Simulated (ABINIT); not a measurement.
# InPt: band structure with PBEsol

Crystal: InPt.

```
CELL_PARAMETERS angstrom
1.58244 0.91362 4.32863
-1.58244 0.91362 4.32863
0.00000 -1.82725 4.32863
ATOMIC_POSITIONS crystal
Pt 0.00000 0.00000 0.00000
In 0.50000 0.50000 0.50000
```

The cell comes from a database or a generator and needn't be the stable form of this composition.

```yaml
Program: ABINIT 10.8.3 (patched build)
Task: band structure
Functional: PBEsol
Potentials_or_basis: PseudoDojo NC SR PBEsol v0.4.1 standard
Cutoff: 1143 eV
k_mesh: 10 × 10 × 10
Occupations: fermi-dirac, width 0.05 eV
Spin: no spin polarisation
```

- Pressure: -6.6 GPa
- Band gap on the k mesh: none (metal or under the smearing width)
- Valence electrons inside the program's atomic spheres: Pt 14.51; In 9.89

Stress tensor (GPa, compression positive):
```
-6.65  0.00  0.00
 0.00 -6.65  0.00
 0.00  0.00 -6.53
```

Levels at the corners of the path, in eV from the Fermi level:
```
point  band 13  band 14  band 15  band 16  band 17  band 18
    Γ    -2.81    -1.98    -1.98    -1.28     2.99    10.36
    L    -3.69    -2.81    -0.93     0.40     3.32     4.68
   B1    -3.40    -2.65    -0.43     0.51     0.81     1.86
```

Run time: 4.4 min on 1 thread of AMD EPYC 9R45 (Zen 5), on a shared host, peak memory 0.22 GiB.

Caveat: spin-orbit coupling is left out, which moves the levels of the heavy elements.
